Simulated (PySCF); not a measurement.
# SnH₄: a look at the electrons, part 3 of 4

For SnH₄, the scripts below localise its valence orbitals, analyse its density (charges, bond critical points, surface potential), compute its lowest excited states, measure its response to a uniform field and see where an electron leaves and enters.

PySCF 2.14.0; Gaussian basis, gas phase.

## (7) Response to an electric field (PBE/def2-svpd)

input.py

```python
import numpy as np
from pyscf import gto, scf, dft
from pyscf.scf import atom_ks, atom_hf
from scipy.linalg import block_diag

def solve(mol, dm0=None, hcore=None):
    mf = (dft.UKS if mol.spin else dft.RKS)(mol, xc='pbe')
    mf.grids.level = 3
    mf = mf.density_fit(auxbasis='def2-universal-jkfit')
    mf.conv_tol, mf.max_cycle = 1e-8, 80
    if hcore is not None:
        mf.get_hcore = lambda *args: hcore
    mf.kernel(dm0)
    if not mf.converged:
        mf = mf.newton().run(mf.mo_coeff, mf.mo_occ, max_cycle=30)
    assert mf.converged, 'SCF not converged'
    return mf

mol = gto.M(atom='''
Sn    -0.00001     0.00000     0.00000
H     -0.94602    -1.24362    -0.49295
H     -0.94602     1.24363     0.49295
H      0.94620    -0.49301     1.24346
H      0.94620     0.49302    -1.24346
''', basis='def2-svpd', ecp={'Sn': 'def2-svpd'}, charge=0, spin=0, verbose=4)
field = np.array([-0.0, -0.005, -0.0])  # atomic units
mol.set_common_orig(mol.atom_charges() @ mol.atom_coords() / mol.atom_charges().sum())
mf = solve(mol)
out = dict(dm0=mf.make_rdm1(), d0=mf.dip_moment(unit='AU'), e0=mf.e_tot)
for name, sign in (('p', 1), ('m', -1)):
    h = mf.get_hcore() + sign * np.einsum('x,xij->ij', field, mol.intor('int1e_r'))
    mi = solve(mol, mf.make_rdm1(), h)
    out.update({'dm' + name: mi.make_rdm1(), 'd' + name: mi.dip_moment(unit='AU'), 'e' + name: mi.e_tot})
# spherically averaged free atoms, for the promolecule
atom_ks.AtomSphAverageRKS.init_guess_by_vsap = lambda self, mol=None: self.init_guess_by_minao(mol)  # core potentials
atm = atom_ks.get_atm_nrks(mol, xc='pbe')
pro = block_diag(*[(atm[a[0]][2] * atm[a[0]][3]) @ atm[a[0]][2].T for a in mol._atom])
np.savez('result.npz', pro=pro, **out)
```

Launch:

```bash
> OMP_NUM_THREADS=1 python input.py
```

What it wrote:

```text
[ENV] PYSCF_TMPDIR <dir>
[ENV] PYSCF_MAX_MEMORY 1650
[INPUT] verbose = 4
[INPUT] num. atoms = 5
[INPUT] num. electrons = 26
[INPUT] charge = 0
[INPUT] spin (= nelec alpha-beta = 2S) = 0
[INPUT] symmetry False subgroup None
[INPUT] Mole.unit = angstrom
[INPUT] Symbol           X                Y                Z      unit          X                Y                Z       unit  Magmom
[INPUT]  1 Sn    -0.000010000000   0.000000000000   0.000000000000 AA   -0.000018897261   0.000000000000   0.000000000000 Bohr   0.0
[INPUT]  2 H     -0.946020000000  -1.243620000000  -0.492950000000 AA   -1.787718708361  -2.350101203032  -0.931540493104 Bohr   0.0
[INPUT]  3 H     -0.946020000000   1.243630000000   0.492950000000 AA   -1.787718708361   2.350120100293   0.931540493104 Bohr   0.0
[INPUT]  4 H      0.946200000000  -0.493010000000   1.243460000000 AA    1.788058859063  -0.931653876672   2.349798846852 Bohr   0.0
[INPUT]  5 H      0.946200000000   0.493020000000  -1.243460000000 AA    1.788058859063   0.931672773933  -2.349798846852 Bohr   0.0

nuclear repulsion = 29.6082245834535
number of shells = 28
number of NR pGTOs = 107
number of NR cGTOs = 64
basis = def2-svpd
ecp = {'Sn': 'def2-svpd'}

******** <class 'pyscf.df.df_jk.DFRKS'> ********
method = DFRKS
initial guess = minao
damping factor = 0
level_shift factor = 0
DIIS = <class 'pyscf.scf.diis.CDIIS'>
diis_start_cycle = 1
diis_space = 8
diis_damp = 0
SCF conv_tol = 1e-08
SCF conv_tol_grad = None
SCF max_cycles = 80
direct_scf = False
XC library pyscf.dft.libxc version 7.0.0
    S. Lehtola, C. Steigemann, M. J.T. Oliveira, and M. A.L. Marques.,  SoftwareX 7, 1–5 (2018)
XC functionals = pbe
    J. P. Perdew, K. Burke, and M. Ernzerhof.,  Phys. Rev. Lett. 77, 3865 (1996)
    J. P. Perdew, K. Burke, and M. Ernzerhof.,  Phys. Rev. Lett. 78, 1396 (1997)
    J. P. Perdew, K. Burke, and M. Ernzerhof.,  Phys. Rev. Lett. 77, 3865 (1996)
    J. P. Perdew, K. Burke, and M. Ernzerhof.,  Phys. Rev. Lett. 78, 1396 (1997)
radial grids:
    Treutler-Ahlrichs [JCP 102, 346 (1995); DOI:10.1063/1.469408] (M4) radial grids

becke partition: Becke, JCP 88, 2547 (1988); DOI:10.1063/1.454033
pruning grids: <function nwchem_prune at 0x71fa0105f600>
grids dens level: 3
symmetrized grids: False
atomic radii adjust function: <function treutler_atomic_radii_adjust at 0x71fa0105fba0>
small_rho_cutoff = 0
Set gradient conv threshold to 0.0001
Initial guess from minao.
tot grids = 61192
init E= -193.47380093626
  HOMO = -0.926182519611471  LUMO = -0.531706524689753  gap/eV = 10.73424
cycle= 1 E= -215.236659789364  delta_E= -21.8  |g|= 2.67  |ddm|= 8.42
  HOMO = -0.0710864644071533  LUMO = 0.0483919119715099  gap/eV = 3.25117
cycle= 2 E= -213.661551334574  delta_E= 1.58  |g|= 4.44  |ddm|= 8.62
  HOMO = -0.28515392712726  LUMO = -0.00824048636693941  gap/eV = 7.53520
cycle= 3 E= -216.621358004427  delta_E= -2.96  |g|= 0.135  |ddm|= 2.77
  HOMO = -0.294398422518753  LUMO = -0.0186982571803895  gap/eV = 7.50218
cycle= 4 E= -216.627443425557  delta_E= -0.00609  |g|= 0.0683  |ddm|= 0.389
  HOMO = -0.294048024599106  LUMO = -0.0177875200554931  gap/eV = 7.51743
cycle= 5 E= -216.629446416214  delta_E= -0.002  |g|= 0.00153  |ddm|= 0.148
  HOMO = -0.294283072645619  LUMO = -0.0178470168586342  gap/eV = 7.52221
cycle= 6 E= -216.629446879863  delta_E= -4.64e-07  |g|= 8.27e-05  |ddm|= 0.00231
  HOMO = -0.294238259935554  LUMO = -0.0178246962737081  gap/eV = 7.52160
cycle= 7 E= -216.629446882904  delta_E= -3.04e-09  |g|= 2.28e-05  |ddm|= 0.000191
  HOMO = -0.294249958694819  LUMO = -0.0178307779816063  gap/eV = 7.52175
Extra cycle  E= -216.629446883009  delta_E= -1.06e-10  |g|= 2.13e-05  |ddm|= 8.26e-05
converged SCF energy = -216.629446883009
Dipole moment(X, Y, Z, A.U.): -0.00013, -0.00001, -0.00000

******** <class 'pyscf.df.df_jk.DFRKS'> ********
method = DFRKS
initial guess = minao
damping factor = 0
level_shift factor = 0
DIIS = <class 'pyscf.scf.diis.CDIIS'>
diis_start_cycle = 1
diis_space = 8
diis_damp = 0
SCF conv_tol = 1e-08
SCF conv_tol_grad = None
SCF max_cycles = 80
direct_scf = False
XC library pyscf.dft.libxc version 7.0.0
    S. Lehtola, C. Steigemann, M. J.T. Oliveira, and M. A.L. Marques.,  SoftwareX 7, 1–5 (2018)
XC functionals = pbe
    J. P. Perdew, K. Burke, and M. Ernzerhof.,  Phys. Rev. Lett. 77, 3865 (1996)
    J. P. Perdew, K. Burke, and M. Ernzerhof.,  Phys. Rev. Lett. 78, 1396 (1997)
    J. P. Perdew, K. Burke, and M. Ernzerhof.,  Phys. Rev. Lett. 77, 3865 (1996)
    J. P. Perdew, K. Burke, and M. Ernzerhof.,  Phys. Rev. Lett. 78, 1396 (1997)
radial grids:
    Treutler-Ahlrichs [JCP 102, 346 (1995); DOI:10.1063/1.469408] (M4) radial grids

becke partition: Becke, JCP 88, 2547 (1988); DOI:10.1063/1.454033
pruning grids: <function nwchem_prune at 0x71fa0105f600>
grids dens level: 3
symmetrized grids: False
atomic radii adjust function: <function treutler_atomic_radii_adjust at 0x71fa0105fba0>
small_rho_cutoff = 0
Overwritten attributes  get_hcore  of <class 'pyscf.df.df_jk.DFRKS'>
Set gradient conv threshold to 0.0001
tot grids = 61192
init E= -216.629446918316
  HOMO = -0.2884931651249  LUMO = -0.0192896062337775  gap/eV = 7.32540
cycle= 1 E= -216.629687799083  delta_E= -0.000241  |g|= 0.0236  |ddm|= 0.0835
  HOMO = -0.293958925465264  LUMO = -0.0189393891908862  gap/eV = 7.48366
cycle= 2 E= -216.629687104594  delta_E= 6.94e-07  |g|= 0.0241  |ddm|= 0.0828
  HOMO = -0.291628291923891  LUMO = -0.0190422994682002  gap/eV = 7.41744
cycle= 3 E= -216.629988248462  delta_E= -0.000301  |g|= 0.000476  |ddm|= 0.0431
  HOMO = -0.291668801700582  LUMO = -0.0190431281606696  gap/eV = 7.41852
cycle= 4 E= -216.629988355722  delta_E= -1.07e-07  |g|= 9.21e-05  |ddm|= 0.0011
  HOMO = -0.291661115223641  LUMO = -0.0190454536207767  gap/eV = 7.41825
cycle= 5 E= -216.62998836  delta_E= -4.28e-09  |g|= 1.06e-05  |ddm|= 0.000236
  HOMO = -0.291660480480803  LUMO = -0.0190449752247872  gap/eV = 7.41825
Extra cycle  E= -216.629988359999  delta_E= 8.24e-13  |g|= 1.05e-05  |ddm|= 3.6e-05
converged SCF energy = -216.629988359999
Dipole moment(X, Y, Z, A.U.): -0.00016, -0.21667, -0.00001

******** <class 'pyscf.df.df_jk.DFRKS'> ********
method = DFRKS
initial guess = minao
damping factor = 0
level_shift factor = 0
DIIS = <class 'pyscf.scf.diis.CDIIS'>
diis_start_cycle = 1
diis_space = 8
diis_damp = 0
SCF conv_tol = 1e-08
SCF conv_tol_grad = None
SCF max_cycles = 80
direct_scf = False
XC library pyscf.dft.libxc version 7.0.0
    S. Lehtola, C. Steigemann, M. J.T. Oliveira, and M. A.L. Marques.,  SoftwareX 7, 1–5 (2018)
XC functionals = pbe
    J. P. Perdew, K. Burke, and M. Ernzerhof.,  Phys. Rev. Lett. 77, 3865 (1996)
    J. P. Perdew, K. Burke, and M. Ernzerhof.,  Phys. Rev. Lett. 78, 1396 (1997)
    J. P. Perdew, K. Burke, and M. Ernzerhof.,  Phys. Rev. Lett. 77, 3865 (1996)
    J. P. Perdew, K. Burke, and M. Ernzerhof.,  Phys. Rev. Lett. 78, 1396 (1997)
radial grids:
    Treutler-Ahlrichs [JCP 102, 346 (1995); DOI:10.1063/1.469408] (M4) radial grids

becke partition: Becke, JCP 88, 2547 (1988); DOI:10.1063/1.454033
pruning grids: <function nwchem_prune at 0x71fa0105f600>
grids dens level: 3
symmetrized grids: False
atomic radii adjust function: <function treutler_atomic_radii_adjust at 0x71fa0105fba0>
small_rho_cutoff = 0
Set gradient conv threshold to 0.0001
tot grids = 61192
init E= -216.629446847702
  HOMO = -0.288492066599846  LUMO = -0.0192896131133109  gap/eV = 7.32537
cycle= 1 E= -216.629687728793  delta_E= -0.000241  |g|= 0.0236  |ddm|= 0.0835
  HOMO = -0.293960198961757  LUMO = -0.0189394148355699  gap/eV = 7.48370
cycle= 2 E= -216.629687034765  delta_E= 6.94e-07  |g|= 0.0241  |ddm|= 0.0828
  HOMO = -0.291627046219951  LUMO = -0.0190423263810553  gap/eV = 7.41741
cycle= 3 E= -216.629988152722  delta_E= -0.000301  |g|= 0.000476  |ddm|= 0.0431
  HOMO = -0.291667546620038  LUMO = -0.0190431492107894  gap/eV = 7.41849
cycle= 4 E= -216.629988259982  delta_E= -1.07e-07  |g|= 9.21e-05  |ddm|= 0.0011
  HOMO = -0.29165986711846  LUMO = -0.0190454783263867  gap/eV = 7.41822
cycle= 5 E= -216.629988264262  delta_E= -4.28e-09  |g|= 1.06e-05  |ddm|= 0.000236
  HOMO = -0.291659227488375  LUMO = -0.0190449978212381  gap/eV = 7.41821
Extra cycle  E= -216.629988264261  delta_E= 1.05e-12  |g|= 1.06e-05  |ddm|= 3.61e-05
converged SCF energy = -216.629988264261
Dipole moment(X, Y, Z, A.U.): -0.00016,  0.21665,  0.00001
Spherically averaged atomic KS for {'Sn', 'H'}

******** <class 'pyscf.scf.atom_ks.AtomSphAverageRKS'> ********
method = AtomSphAverageRKS
initial guess = vsap
damping factor = 0
level_shift factor = 0
diis_start_cycle = 1
diis_space = 12
SCF conv_tol = 1e-09
SCF conv_tol_grad = None
SCF max_cycles = 50
direct_scf = True
direct_scf_tol = 1e-13
XC library pyscf.dft.libxc version 7.0.0
    S. Lehtola, C. Steigemann, M. J.T. Oliveira, and M. A.L. Marques.,  SoftwareX 7, 1–5 (2018)
XC functionals = pbe
    J. P. Perdew, K. Burke, and M. Ernzerhof.,  Phys. Rev. Lett. 77, 3865 (1996)
    J. P. Perdew, K. Burke, and M. Ernzerhof.,  Phys. Rev. Lett. 78, 1396 (1997)
    J. P. Perdew, K. Burke, and M. Ernzerhof.,  Phys. Rev. Lett. 77, 3865 (1996)
    J. P. Perdew, K. Burke, and M. Ernzerhof.,  Phys. Rev. Lett. 78, 1396 (1997)
radial grids:
    Treutler-Ahlrichs [JCP 102, 346 (1995); DOI:10.1063/1.469408] (M4) radial grids

becke partition: Becke, JCP 88, 2547 (1988); DOI:10.1063/1.454033
pruning grids: <function nwchem_prune at 0x71fa0105f600>
grids dens level: 3
symmetrized grids: False
atomic radii adjust function: <function treutler_atomic_radii_adjust at 0x71fa0105fba0>
User specified grid scheme (100, 434)
small_rho_cutoff = 0
Set gradient conv threshold to 3.16228e-05
tot grids = 22968
init E= -162.302535822393
cycle= 1 E= -183.894939159523  delta_E= -21.6  |g|=    0  |ddm|= 7.64
cycle= 2 E= -184.023595934847  delta_E= -0.129  |g|=    0  |ddm|= 6.73
cycle= 3 E= -184.602596456515  delta_E= -0.579  |g|=    0  |ddm|= 2.38
cycle= 4 E= -184.605961711078  delta_E= -0.00337  |g|=    0  |ddm|= 0.692
cycle= 5 E= -184.611472928824  delta_E= -0.00551  |g|=    0  |ddm|= 0.326
cycle= 6 E= -184.611516714744  delta_E= -4.38e-05  |g|=    0  |ddm|= 0.0735
cycle= 7 E= -184.611581791206  delta_E= -6.51e-05  |g|=    0  |ddm|= 0.0366
cycle= 8 E= -184.611582348751  delta_E= -5.58e-07  |g|=    0  |ddm|= 0.00831
cycle= 9 E= -184.611583169246  delta_E= -8.2e-07  |g|=    0  |ddm|= 0.00414
cycle= 10 E= -184.611583176321  delta_E= -7.08e-09  |g|=    0  |ddm|= 0.00093
cycle= 11 E= -184.611583186722  delta_E= -1.04e-08  |g|=    0  |ddm|= 0.000466
cycle= 12 E= -184.611583186902  delta_E= -1.8e-10  |g|=    0  |ddm|= 3.3e-05
Extra cycle  E= -184.61158318692  delta_E= -1.77e-11  |g|=    0  |ddm|= 4.65e-05
Atomic HF for atom  Sn  converged. SCF energy = -184.61158318692

******** <class 'pyscf.scf.atom_ks.AtomSphAverageRKS'> ********
method = AtomSphAverageRKS
initial guess = vsap
damping factor = 0
level_shift factor = 0
diis_start_cycle = 1
diis_space = 12
SCF conv_tol = 1e-09
SCF conv_tol_grad = None
SCF max_cycles = 50
direct_scf = True
direct_scf_tol = 1e-13
XC library pyscf.dft.libxc version 7.0.0
    S. Lehtola, C. Steigemann, M. J.T. Oliveira, and M. A.L. Marques.,  SoftwareX 7, 1–5 (2018)
XC functionals = pbe
    J. P. Perdew, K. Burke, and M. Ernzerhof.,  Phys. Rev. Lett. 77, 3865 (1996)
    J. P. Perdew, K. Burke, and M. Ernzerhof.,  Phys. Rev. Lett. 78, 1396 (1997)
    J. P. Perdew, K. Burke, and M. Ernzerhof.,  Phys. Rev. Lett. 77, 3865 (1996)
    J. P. Perdew, K. Burke, and M. Ernzerhof.,  Phys. Rev. Lett. 78, 1396 (1997)
radial grids:
    Treutler-Ahlrichs [JCP 102, 346 (1995); DOI:10.1063/1.469408] (M4) radial grids

becke partition: Becke, JCP 88, 2547 (1988); DOI:10.1063/1.454033
pruning grids: <function nwchem_prune at 0x71fa0105f600>
grids dens level: 3
symmetrized grids: False
atomic radii adjust function: <function treutler_atomic_radii_adjust at 0x71fa0105fba0>
User specified grid scheme (100, 434)
small_rho_cutoff = 0
Set gradient conv threshold to 3.16228e-05
tot grids = 26240
init E= 29.1612847796175
cycle= 1 E= 29.1514416083331  delta_E= -0.00984  |g|=    0  |ddm|= 0.261
cycle= 2 E= 29.1511849113416  delta_E= -0.000257  |g|=    0  |ddm|= 0.0417
cycle= 3 E= 29.1511795441332  delta_E= -5.37e-06  |g|=    0  |ddm|= 0.00605
cycle= 4 E= 29.151179425339  delta_E= -1.19e-07  |g|=    0  |ddm|= 0.0009
cycle= 5 E= 29.1511794227304  delta_E= -2.61e-09  |g|=    0  |ddm|= 0.000133
cycle= 6 E= 29.1511794226821  delta_E= -4.82e-11  |g|=    0  |ddm|= 9.97e-06
Extra cycle  E= 29.151179422672  delta_E= -1.02e-11  |g|=    0  |ddm|= 8.33e-06
Atomic HF for atom  H  converged. SCF energy = 29.151179422672
```

It took 4.8 s on 1 thread of Intel Xeon 6975P-C (Granite Rapids), shared host; peak memory 0.27 GiB.

## (8) What the saved matrices give

Change of the density in a field of 0.26 V/Å.

The induced dipole is 0.55 D (along the field); α along this axis, from the fields in both directions, is 43 bohr³ (6.4 Å³).

(Part 3 of 4 ends here.)
